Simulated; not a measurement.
# HfIr3: relaxation and properties

This session takes HfIr3 and sets out to find the equilibrium cell, see whether it has a gap, which orbitals make up the states near it and how charge is shared and compare with the cell as listed.

Computed with an electronic-structure code (DFT PBE, scalar-relativistic, plane waves, PAW, unless a step's input says otherwise).

### Step 1. The starting structure

It takes space group Pm-3m (No. 221, cubic). The conventional cell has a = 3.926 Å, b = 3.926 Å, c = 3.926 Å, α = 90.00°, β = 90.00°, γ = 90.00°. Hf (site symmetry m-3m) has 12 Ir at 2.78 Å as nearest neighbours. Around Ir (site symmetry 4/mmm) lie 4 Hf at 2.78 Å and 8 Ir at 2.78 Å.

As a file:

```
CELL_PARAMETERS angstrom
3.92600 0.00000 0.00000
0.00000 3.92600 0.00000
0.00000 0.00000 3.92600
ATOMIC_POSITIONS crystal
Hf 0.00000 0.00000 0.00000
Ir 0.00000 0.50000 0.50000
Ir 0.50000 0.00000 0.50000
Ir 0.50000 0.50000 0.00000
```

The structure comes from the Crystallography Open Database.

### Step 2. A first look at the start

Input file input.yaml:

```yaml
crystal:
  lattice:
    - [3.926, 0.0, 0.0]
    - [0.0, 3.926, 0.0]
    - [0.0, 0.0, 3.926]
  atoms:
    - { symbol: Hf, position: [0.0, 0.0, 0.0] }
    - { symbol: Ir, position: [0.0, 0.5, 0.5] }
    - { symbol: Ir, position: [0.5, 0.0, 0.5] }
    - { symbol: Ir, position: [0.5, 0.5, 0.0] }
basis:
  ecutwfc: 420
kpoints:
  mp_grid: { grid: [6, 6, 6] }
hamiltonian:
  xc: pbe
scf:
  occupations: { method: gaussian, width: 0.1 }
output:
  forces: true
  stress: true
  eigenvalues: true
```

Started as:

```sh
> dft run input.yaml --threads 1 --pin off --max-ram 2560MiB --backend cpu --events-out ev --progress --plain --runs-dir out
```

What it wrote (excerpt; [...] marks lines left out):

```text
[...]
SCF converged after 6 iterations
Free energy (F): -51530.320849 eV
[...]
E sigma→0 (E₀):  -51530.312939 eV
Entropy (-TS):   -0.015820 eV (-3.955 meV/atom)
Fermi energy:    24.792294 eV
[...]
--- Forces (eV/Å), atoms counted from 1 ---
  atom   1  Hf     0.00000000    -0.00000000    -0.00000000
  atom   2  Ir     0.00000000    -0.00000000    -0.00000000
  atom   3  Ir     0.00000000    -0.00000000     0.00000000
  atom   4  Ir     0.00000000    -0.00000000    -0.00000000
[...]
--- Stress (GPa, compression-positive) ---
        9.501757      -0.000000       0.000000
        0.000000       9.501757       0.000000
        0.000000       0.000000       9.501757
  P = ⅓ Tr σ = 9.5018 GPa (95.018 kbar)
--- Band table (eV; the first three rows and the last of 20) ---
[...]
```

Wall time 3.3 s (1 thread of Arm Neoverse V1, shared host); peak memory 0.35 GiB.

From the probe: pressure 9.5 GPa, largest force 0.00 eV/Å, gap on this mesh none (metal). Stress or forces are large, so a loose relaxation on a coarse mesh comes first.

### Step 3. A loose first relaxation

input.yaml, as its differences from that of step 2:

```diff
@@ -22 +22,6 @@
   eigenvalues: true
+relax:
+  adjacent_minimum: "off"
+  f_tol: 0.05
+  max_steps: 80
+  cell: { stress_tol: 0.5 }
```

Started as:

```sh
> dft run input.yaml --threads 1 --pin off --max-ram 2560MiB --backend cpu --events-out ev --progress --plain --runs-dir out
```

What it wrote:

```text
Warning: RAYON_NUM_THREADS=1 ignored (pool sized by the plan → 1); use --threads N
Engine: dft, aarch64-unknown-linux-gnu
Pseudopotentials: kind: paw
Pseudopotential: Hf, paw, valence charge 26, recommended cutoff 420 eV (normal), Hf.paw
Pseudopotential: Ir, paw, valence charge 17, recommended cutoff 420 eV (normal), Ir.paw
Functional definition: PBE
  parameter kappa = 0.804
  parameter beta = 0.06672455060314922
  exchange = pbe_x(kappa = kappa, mu = beta*pi^2/3)
  correlation = pbe_c(beta = beta)
Crystal: 4 atoms, lattice volume = 60.513 Å³
Basis set: ecut = 420 eV, 1213 PW (Γ), exchange–correlation on 54×54×54 points (8 copies of the dense FFT grid, shifted against one another)
Bands: 47, of which v1, the nominal top of the filled ones, is band 39 counted from 1 (38 counted from 0)
Symmetry: 48 space group operations
Space group: Pm-3m (ITA 221), of the structure as read, at distance tolerance 3.9e-5 Å
k-points: 20 of 216
Non-local potential: Hf, projectors of the file, l = 0: 3, l = 1: 2, l = 2: 2, l = 3: 3
Non-local potential: Ir, projectors of the file, l = 0: 3, l = 1: 2, l = 2: 2, l = 3: 1
PAW form: soft (Blöchl's): semilocal exchange-correlation on the pseudo side does not see the compensation charge
PAW one-centre angular grid: Hf, 590 points (default); XC on 64 Gauss nodes
PAW one-centre angular grid: Ir, 590 points (default); XC on 64 Gauss nodes
Initial density: superposition of atomic densities (neutral atoms: chi_scale 0, normalization atom), corrected by the library's trained network
Initial wavefunctions: pseudopotential atomic-orbital guess
Functional: x = pbe(κ = 0.804, μ = 0.2195149727645171), c = pbe(β = 0.06672455060314922)
SCF iter   1: F=—  HF=-51530.318014 eV  |F-HF|=—  |Δ(HF+E_count)|=         —  Δρ=3.97e-3  dr2=3.57e-3  ethr=1.77e-3  ⟨swp⟩=5.4  Hψ=2890  notcnv=0  defer=1
preconditioner: auto → Kerker (q_TF=auto, 2.840 Å⁻¹)  [metal: Δε(μ)=0.041 eV  Ē_g=12.606 eV  σ=0.100 eV  W_gap=0.23  n_scr=26 (ndim 8)  ℏωp=34.1 eV  f_vac=0.000  D(μ)=3.25/eV (n_scr^D=26)]
SCF iter   2: F=—  HF=-51530.320482 eV  |F-HF|=—  |Δ(HF+E_count)|=   2.47e-3  Δρ=2.19e-3  dr2=1.43e-3  ethr=4.64e-6  ⟨swp⟩=2.8  Hψ=1888  notcnv=0  defer=3
SCF iter   3: F=—  HF=-51530.320879 eV  |F-HF|=—  |Δ(HF+E_count)|=   3.97e-4  Δρ=4.20e-4  dr2=2.04e-4  ethr=1.85e-6  ⟨swp⟩=2.1  Hψ=1289  notcnv=0  defer=3
SCF iter   4: F=—  HF=-51530.320793 eV  |F-HF|=—  |Δ(HF+E_count)|=   8.64e-5  Δρ=2.33e-4  dr2=4.09e-5  ethr=2.65e-7  ⟨swp⟩=2.0  Hψ=1550  notcnv=0  defer=3
SCF iter   5: F=—  HF=-51530.320849 eV  |F-HF|=—  |Δ(HF+E_count)|=   5.64e-5  Δρ=7.48e-5  dr2=3.26e-6  ethr=5.31e-8  ⟨swp⟩=2.0  Hψ=1290  notcnv=0  defer=3
SCF iter   6: F=-51530.320849 eV  HF=-51530.320849 eV  |F-HF|=1.87e-8  |Δ(HF+E_count)|=   2.32e-8  Δρ=1.60e-5  dr2=8.66e-8  ethr=1.30e-10  ⟨swp⟩=6.3  Hψ=4488  notcnv=0
SCF 1 converged in 6 iterations: F = -51530.320849 eV  dr2 = 8.66e-8
relax step   1: F+E_penalty+E_count = -51530.32084894 eV  Δ(F+E_penalty+E_count) = +0.000e0 eV  max|allowed force component| = 2.958e-28 eV/Å  Δτ_max = 0.0000 Å  P = +9.502 GPa  Ω = 60.513 Å³  (6 SCF iters, dr2 threshold 1.00e-7 eV, accepted)
Crystal: 4 atoms, lattice volume = 66.948 Å³
Basis set: ecut = 420 eV, 1357 PW (Γ), exchange–correlation on 54×54×54 points (8 copies of the dense FFT grid, shifted against one another)
Initial density: handed on by an earlier stage of this run
Initial wavefunctions: those handed on with the density
iter 1 solved again at ethr=9.28e-4 eV; its pass at ethr=3.10e-3 eV (dr2=7.15e-1 eV) is discarded
SCF iter   1: F=—  HF=-51530.262502 eV  |F-HF|=—  |Δ(HF+E_count)|=         —  Δρ=2.12e-2  dr2=7.14e-1  ethr=9.28e-4  ⟨swp⟩=1.1  Hψ=4051  notcnv=0
preconditioner: auto → Kerker (q_TF=auto, 2.793 Å⁻¹)  [metal: Δε(μ)=0.027 eV  Ē_g=11.963 eV  σ=0.100 eV  W_gap=0.15  n_scr=26 (ndim 8)  ℏωp=32.4 eV  f_vac=0.000  D(μ)=5.76/eV (n_scr^D=80)]
SCF iter   2: F=—  HF=-51530.183908 eV  |F-HF|=—  |Δ(HF+E_count)|=   7.86e-2  Δρ=1.23e-2  dr2=2.70e-1  ethr=9.28e-4  ⟨swp⟩=1.2  Hψ=946  notcnv=0
SCF iter   3: F=—  HF=-51530.133085 eV  |F-HF|=—  |Δ(HF+E_count)|=   5.08e-2  Δρ=2.21e-3  dr2=7.08e-3  ethr=3.51e-4  ⟨swp⟩=2.0  Hψ=1312  notcnv=0
SCF iter   4: F=—  HF=-51530.131432 eV  |F-HF|=—  |Δ(HF+E_count)|=   1.65e-3  Δρ=6.13e-4  dr2=1.25e-4  ethr=9.20e-6  ⟨swp⟩=2.0  Hψ=1677  notcnv=0
SCF iter   5: F=—  HF=-51530.131415 eV  |F-HF|=—  |Δ(HF+E_count)|=   1.69e-5  Δρ=8.58e-5  dr2=3.75e-6  ethr=1.62e-7  ⟨swp⟩=2.0  Hψ=1504  notcnv=0
SCF iter   6: F=—  HF=-51530.131421 eV  |F-HF|=—  |Δ(HF+E_count)|=   5.68e-6  Δρ=6.71e-5  dr2=3.08e-6  ethr=5.19e-10  ⟨swp⟩=10.5  Hψ=5979  notcnv=0
SCF iter   7: F=—  HF=-51530.131418 eV  |F-HF|=—  |Δ(HF+E_count)|=   2.72e-6  Δρ=2.50e-5  dr2=3.91e-7  ethr=5.19e-10  ⟨swp⟩=3.5  Hψ=4139  notcnv=0
SCF iter   8: F=-51530.131418 eV  HF=-51530.131418 eV  |F-HF|=1.47e-8  |Δ(HF+E_count)|=   1.75e-8  Δρ=9.00e-6  dr2=5.46e-8  ethr=5.08e-10  ⟨swp⟩=4.0  Hψ=3101  notcnv=0
SCF 2 converged in 8 iterations: F = -51530.131418 eV  dr2 = 5.46e-8
relax step   2: F+E_penalty+E_count = -51530.13141824 eV  Δ(F+E_penalty+E_count) = +1.894e-1 eV  max|allowed force component| = 5.982e-30 eV/Å  Δτ_max = 0.0000 Å  P = -16.238 GPa  Ω = 66.948 Å³  energy of the carried Pulay correction = -3.391e-3 eV  (8 SCF iters, dr2 threshold 4.00e-7 eV, rejected (line search))
Crystal: 4 atoms, lattice volume = 62.739 Å³
Basis set: ecut = 420 eV, 1237 PW (Γ), exchange–correlation on 54×54×54 points (8 copies of the dense FFT grid, shifted against one another)
iter 1 solved again at ethr=3.10e-4 eV; its pass at ethr=3.10e-3 eV (dr2=2.39e-1 eV) is discarded
SCF iter   1: F=—  HF=-51530.420734 eV  |F-HF|=—  |Δ(HF+E_count)|=         —  Δρ=1.28e-2  dr2=2.39e-1  ethr=3.10e-4  ⟨swp⟩=1.1  Hψ=3787  notcnv=0
preconditioner: auto → Kerker (q_TF=auto, 2.823 Å⁻¹)  [metal: Δε(μ)=0.064 eV  Ē_g=12.461 eV  σ=0.100 eV  W_gap=0.33  n_scr=26 (ndim 8)  ℏωp=33.5 eV  f_vac=0.000  D(μ)=2.73/eV (n_scr^D=26)]
SCF iter   2: F=—  HF=-51530.392657 eV  |F-HF|=—  |Δ(HF+E_count)|=   2.81e-2  Δρ=7.36e-3  dr2=8.84e-2  ethr=3.10e-4  ⟨swp⟩=1.0  Hψ=940  notcnv=0
SCF iter   3: F=—  HF=-51530.377456 eV  |F-HF|=—  |Δ(HF+E_count)|=   1.52e-2  Δρ=1.82e-3  dr2=3.91e-3  ethr=1.15e-4  ⟨swp⟩=2.0  Hψ=1148  notcnv=0
SCF iter   4: F=—  HF=-51530.375128 eV  |F-HF|=—  |Δ(HF+E_count)|=   2.33e-3  Δρ=1.19e-3  dr2=1.03e-3  ethr=5.07e-6  ⟨swp⟩=2.0  Hψ=1542  notcnv=0
SCF iter   5: F=—  HF=-51530.374927 eV  |F-HF|=—  |Δ(HF+E_count)|=   2.01e-4  Δρ=3.21e-4  dr2=6.39e-5  ethr=1.33e-6  ⟨swp⟩=2.0  Hψ=1641  notcnv=0
SCF iter   6: F=—  HF=-51530.374986 eV  |F-HF|=—  |Δ(HF+E_count)|=   5.98e-5  Δρ=8.16e-5  dr2=3.85e-6  ethr=8.30e-8  ⟨swp⟩=2.0  Hψ=1550  notcnv=0
SCF iter   7: F=—  HF=-51530.374988 eV  |F-HF|=—  |Δ(HF+E_count)|=   1.91e-6  Δρ=1.55e-5  dr2=1.23e-7  ethr=4.99e-9  ⟨swp⟩=2.0  Hψ=1479  notcnv=0
SCF iter   8: F=—  HF=-51530.374988 eV  |F-HF|=—  |Δ(HF+E_count)|=   4.84e-8  Δρ=4.99e-6  dr2=1.37e-8  ethr=1.59e-10  ⟨swp⟩=2.0  Hψ=1450  notcnv=0
SCF iter   9: F=-51530.374988 eV  HF=-51530.374988 eV  |F-HF|=3.27e-10  |Δ(HF+E_count)|=   5.84e-9  Δρ=1.16e-6  dr2=8.97e-10  ethr=5.19e-12  ⟨swp⟩=4.4  Hψ=3297  notcnv=0
SCF 3 converged in 9 iterations: F = -51530.374988 eV  dr2 = 8.97e-10
relax step   3: F+E_penalty+E_count = -51530.37498823 eV  Δ(F+E_penalty+E_count) = -5.414e-2 eV  max|allowed force component| = 5.785e-30 eV/Å  Δτ_max = 0.0000 Å  P = -1.169 GPa  Ω = 62.739 Å³  energy of the carried Pulay correction = -1.213e-3 eV  (9 SCF iters, accepted)
Crystal: 4 atoms, lattice volume = 62.487 Å³
iter 1 solved again at ethr=1.19e-6 eV; its pass at ethr=3.10e-3 eV (dr2=9.16e-4 eV) is discarded
SCF iter   1: F=—  HF=-51530.376231 eV  |F-HF|=—  |Δ(HF+E_count)|=         —  Δρ=8.06e-4  dr2=9.56e-4  ethr=1.19e-6  ⟨swp⟩=2.8  Hψ=3719  notcnv=0
preconditioner: auto → Kerker (q_TF=auto, 2.825 Å⁻¹)  [metal: Δε(μ)=0.040 eV  Ē_g=12.422 eV  σ=0.100 eV  W_gap=0.22  n_scr=26 (ndim 8)  ℏωp=33.5 eV  f_vac=0.000  D(μ)=3.41/eV (n_scr^D=26)]
SCF iter   2: F=—  HF=-51530.376117 eV  |F-HF|=—  |Δ(HF+E_count)|=   1.14e-4  Δρ=4.63e-4  dr2=3.50e-4  ethr=1.19e-6  ⟨swp⟩=1.0  Hψ=940  notcnv=0
SCF iter   3: F=—  HF=-51530.376113 eV  |F-HF|=—  |Δ(HF+E_count)|=   3.66e-6  Δρ=1.23e-4  dr2=1.91e-5  ethr=4.55e-7  ⟨swp⟩=2.0  Hψ=1134  notcnv=0
SCF iter   4: F=—  HF=-51530.376101 eV  |F-HF|=—  |Δ(HF+E_count)|=   1.28e-5  Δρ=7.54e-5  dr2=4.62e-6  ethr=2.48e-8  ⟨swp⟩=2.0  Hψ=1529  notcnv=0
iter 5 did not close the SCF: its close was put off for the readings that it lacked (scf_convergence_deferred on its scf_iter line)
SCF iter   5: F=-51530.376100 eV  HF=-51530.376100 eV  |F-HF|=7.96e-8  |Δ(HF+E_count)|=   6.99e-7  Δρ=2.09e-5  dr2=1.52e-7  ethr=6.00e-9  ⟨swp⟩=2.0  Hψ=1640  notcnv=0
SCF iter   6: F=-51530.376100 eV  HF=-51530.376100 eV  |F-HF|=2.10e-8  |Δ(HF+E_count)|=   3.04e-8  Δρ=3.68e-6  dr2=6.09e-9  ethr=1.97e-10  ⟨swp⟩=2.3  Hψ=3118  notcnv=0
SCF 4 converged in 6 iterations: F = -51530.376100 eV  dr2 = 6.09e-9
relax step   4: F+E_penalty+E_count = -51530.37609990 eV  Δ(F+E_penalty+E_count) = -1.112e-3 eV  max|allowed force component| = 6.311e-30 eV/Å  Δτ_max = 0.0000 Å  P = -0.069 GPa  Ω = 62.487 Å³  energy of the carried Pulay correction = -1.078e-3 eV  (6 SCF iters, dr2 threshold 4.00e-7 eV, accepted)
Initial wavefunctions: pseudopotential atomic-orbital guess (no wavefunctions were taken with the density)
iter 1 solved again at ethr=1.54e-8 eV; its pass at ethr=3.10e-3 eV (dr2=1.19e-5 eV) is discarded
SCF iter   1: F=—  HF=-51530.376991 eV  |F-HF|=—  |Δ(HF+E_count)|=         —  Δρ=1.57e-4  dr2=9.61e-7  ethr=1.54e-8  ⟨swp⟩=3.4  Hψ=5379  notcnv=0
preconditioner: auto → Kerker (q_TF=auto, 2.825 Å⁻¹)  [metal: Δε(μ)=0.031 eV  Ē_g=12.415 eV  σ=0.100 eV  W_gap=0.17  n_scr=26 (ndim 8)  ℏωp=33.5 eV  f_vac=0.000  D(μ)=3.45/eV (n_scr^D=26)]
SCF iter   2: F=—  HF=-51530.377060 eV  |F-HF|=—  |Δ(HF+E_count)|=   6.91e-5  Δρ=8.22e-5  dr2=3.88e-7  ethr=1.25e-9  ⟨swp⟩=2.7  Hψ=1873  notcnv=0
SCF iter   3: F=—  HF=-51530.377064 eV  |F-HF|=—  |Δ(HF+E_count)|=   4.13e-6  Δρ=4.06e-5  dr2=8.72e-8  ethr=5.04e-10  ⟨swp⟩=2.0  Hψ=1080  notcnv=0
iter 4 did not close the SCF: its close was put off for the readings that it lacked (scf_convergence_deferred on its scf_iter line)
SCF iter   4: F=-51530.377066 eV  HF=-51530.377066 eV  |F-HF|=3.27e-10  |Δ(HF+E_count)|=   1.30e-6  Δρ=2.35e-6  dr2=2.79e-9  ethr=1.13e-10  ⟨swp⟩=2.1  Hψ=1515  notcnv=0
iter 5 did not close the SCF: its close was put off for the readings that it lacked (scf_convergence_deferred on its scf_iter line)
SCF iter   5: F=-51530.377066 eV  HF=-51530.377066 eV  |F-HF|=3.35e-10  |Δ(HF+E_count)|=   2.49e-9  Δρ=4.89e-7  dr2=2.00e-10  ethr=3.63e-12  ⟨swp⟩=2.0  Hψ=1607  notcnv=0
SCF iter   6: F=-51530.377066 eV  HF=-51530.377066 eV  |F-HF|=1.46e-11  |Δ(HF+E_count)|=  4.37e-11  Δρ=9.04e-8  dr2=3.33e-12  ethr=1.00e-12  ⟨swp⟩=1.9  Hψ=2716  notcnv=0
SCF 5 converged in 6 iterations: F = -51530.377066 eV  dr2 = 3.33e-12
relax step   5: F+E_penalty+E_count = -51530.37706563 eV  Δ(F+E_penalty+E_count) = -9.657e-4 eV  max|allowed force component| = 8.020e-30 eV/Å  Δτ_max = 0.0000 Å  P = -0.088 GPa  Ω = 62.487 Å³  stress off target by 8.76e-2 GPa  SCF on the basis re-selected at this cell (its energy is not comparable with the rows above)  (6 SCF iters)
basis re-selected at this cell: Δ(F+E_penalty+E_count) = -9.657e-4 eV, ΔP = -0.019 GPa vs the last step (what re-selecting the basis moved, of the pressure what is left beyond the Pulay correction that the steps carried, after the strain that the cell walked since its last selection, with what the two solves' SCF thresholds leave and, on support functions, any second-order correction that the steps lacked; it is no measure of the basis error at this ecutwfc). This SCF's stress stands 8.76e-2 GPa from its target on what of the cell is left free (relax.cell.stress_tol is 5.00e-1 GPa) and its largest allowed force component is 8.02e-30 eV/Å (relax.f_tol is 5.00e-2 eV/Å): within both
SCF converged after 6 iterations
Free energy (F): -51530.377066 eV
Harris-Foulkes:  -51530.377066 eV  (|F-HF|=1.46e-11)
Internal energy: -51530.359829 eV  (E = F + TS)
E sigma→0 (E₀):  -51530.368447 eV
Entropy (-TS):   -0.017237 eV (-4.309 meV/atom)
Fermi energy:    23.859674 eV
--- Per-component energies (eV) ---
  E_band       = -142.883281
  E_kinetic    = 2292.831549
  E_local      = -8062.994125  (includes V_loc(G=0)·N_el)
  E_nonlocal   = -1025.267303
  E_hartree    = 3547.823588
  E_xc         = -1105.358243
  E_vxc        = -1168.288325  (∫ρ·V_xc dr)
  E_paw        = -34598.614653  (= ΣΔE_a)
  E_vpaw       = 725.187515  (= ΣTr[D̂ρ^β])
  E_aug_tail   = 0.000210  (compensation charges beyond the density's cutoff)
  E_ewald      = -12578.780852
  E_smearing   = -0.017237  (= −TS)
  E_closure    = 0.000000  (closes the sum)
  Σ components = -51530.377066   (vs F -51530.377066, Δ=0.00e0)
--- Forces (eV/Å), atoms counted from 1 ---
  atom   1  Hf     0.00000000    -0.00000000    -0.00000000
  atom   2  Ir     0.00000000    -0.00000000     0.00000000
  atom   3  Ir     0.00000000     0.00000000     0.00000000
  atom   4  Ir    -0.00000000    -0.00000000     0.00000000
  max |Σ_I F_I| component: 1.84e-29 eV/Å
--- Stress (GPa, compression-positive) ---
       -0.087615      -0.000000      -0.000000
       -0.000000      -0.087615      -0.000000
       -0.000000      -0.000000      -0.087615
  P = ⅓ Tr σ = -0.0876 GPa (-0.876 kbar)
--- Band table (eV; the first three rows and the last of 20) ---
  k-point 0: bands = ["-67.9734", "-67.9319", "-67.9319", "-37.3036", "-25.0385", "-25.0385", "-25.0385", "-24.7747", "-24.7747", "-24.7747", "-24.6609", "-24.6609", "-24.6609", "-6.0203", "-6.0203", "-6.0203", "12.7644", "12.7644", "12.7644", "12.7687", "12.7687", "12.7687", "12.7748", "14.6001", "17.7729", "17.8139", "17.8139", "18.3999", "18.3999", "18.3999", "21.7367", "21.7367", "21.7367", "23.8941", "23.8941", "25.1740", "25.7214", "25.7214", "25.7214", "26.7424", "26.7424", "26.7424", "28.5566", "28.5566", "30.4597", "30.4597", "30.4597"]
  k-point 1: bands = ["-67.9709", "-67.9343", "-67.9319", "-37.3037", "-25.0246", "-25.0246", "-25.0143", "-24.7791", "-24.7791", "-24.7760", "-24.6868", "-24.6707", "-24.6707", "-6.0413", "-6.0242", "-6.0242", "12.7608", "12.7632", "12.7632", "12.7642", "12.7685", "12.7685", "12.7728", "14.9981", "17.9509", "18.0723", "18.1340", "18.5565", "18.6603", "18.6603", "21.4751", "21.9012", "21.9012", "23.5555", "23.9329", "24.2515", "24.2515", "24.7903", "25.1099", "25.7226", "27.2825", "27.2825", "28.2988", "28.5300", "30.3917", "30.7125", "30.7125"]
  k-point 2: bands = ["-67.9646", "-67.9406", "-67.9319", "-37.3039", "-24.9918", "-24.9918", "-24.9477", "-24.7937", "-24.7937", "-24.7783", "-24.7565", "-24.6894", "-24.6894", "-6.0830", "-6.0320", "-6.0320", "12.7540", "12.7559", "12.7608", "12.7608", "12.7680", "12.7680", "12.7688", "16.0921", "18.1625", "18.7352", "18.9663", "18.9788", "19.4178", "19.4178", "20.8514", "21.9858", "21.9858", "22.6381", "22.7897", "22.7897", "22.9612", "23.5502", "24.2060", "25.7250", "26.4898", "26.4898", "27.6138", "27.7767", "30.2808", "31.8318", "32.3130"]
  k-point 19: bands = ["-67.9456", "-67.9456", "-67.9456", "-37.3014", "-25.1848", "-24.9740", "-24.9740", "-24.9740", "-24.7083", "-24.7083", "-24.6443", "-24.6443", "-24.6443", "-6.0506", "-6.0506", "-6.0506", "12.7638", "12.7638", "12.7638", "12.7684", "12.7684", "12.7684", "12.7707", "17.5006", "17.5006", "17.5006", "17.9948", "20.9265", "20.9265", "20.9265", "21.6663", "21.6663", "21.6663", "22.3158", "22.3158", "23.8175", "24.6937", "24.6937", "24.6937", "25.2151", "25.2151", "25.2151", "27.6981", "27.6981", "27.6981", "29.4958", "29.4958"]
--- Relaxed structure (4 steps of the walk, 3 accepted, 1 SCFs on fresh bases) ---
  F+E_penalty+E_count = -51530.37706563 eV   max|allowed force component| = 8.020e-30 eV/Å   (the final SCF, on the basis selected at the relaxed cell)
  cell:  # Å, volume = 62.4874 Å³
    - [3.9682363247568038, 2.5679065925163143e-34, -1.9259299443872356e-34]
    - [2.5679065925163143e-34, 3.9682363247568038, 6.419766481290786e-35]
    - [7.0617431294198645e-34, 6.419766481290786e-35, 3.9682363247568038]
  atoms:
    - { symbol: Hf, position: [-1.6690324088098899e-46, 7.784557702071889e-48, -1.3942491406695914e-47] }
    - { symbol: Ir, position: [-3.678793346970898e-47, 0.5, 0.5] }
    - { symbol: Ir, position: [0.5, 1.3823539080596836e-47, 0.5] }
    - { symbol: Ir, position: [0.5, 0.5, 3.811362476591471e-47] }
```

Run time: 21 s. Hardware: 1 thread of Arm Neoverse V1, shared host; peak memory 0.37 GiB.

Relaxation path:

| step | E - E(step 1) (eV/cell) | largest force component (eV/Å) | pressure (GPa) | volume (Å³) |
| --- | --- | --- | --- | --- |
| 1 | 0.0000 | 0.0000 | 9.50 | 60.51 |
| 2 | 0.1894 | 0.0000 | -16.24 | 66.95 |
| 3 | -0.0541 | 0.0000 | -1.17 | 62.74 |
| 4 | -0.0553 | 0.0000 | -0.07 | 62.49 |
| 5 | -0.0562 | 0.0000 | -0.09 | 62.49 |

Step 1 is the start. Step 5 repeats the geometry before it on a plane-wave basis chosen anew for that cell, so its energy need not be comparable with the rows above. Step 2 was tried and not accepted.

|  | before | after | change |
| --- | --- | --- | --- |
| a (Å) | 3.926 | 3.968 | +1.1 % |
| b (Å) | 3.926 | 3.968 | +1.1 % |
| c (Å) | 3.926 | 3.968 | +1.1 % |
| volume (Å³/atom) | 15.13 | 15.62 | +3.3 % |
| shortest distance (Å) | 2.776 | 2.806 | +1.1 % |
| space group (0.01 Å) | Pm-3m | Pm-3m | same |

Forces and stress were held to the start's 48 operations: a distortion of lower symmetry was not tested.

[end of part 1 of 3]
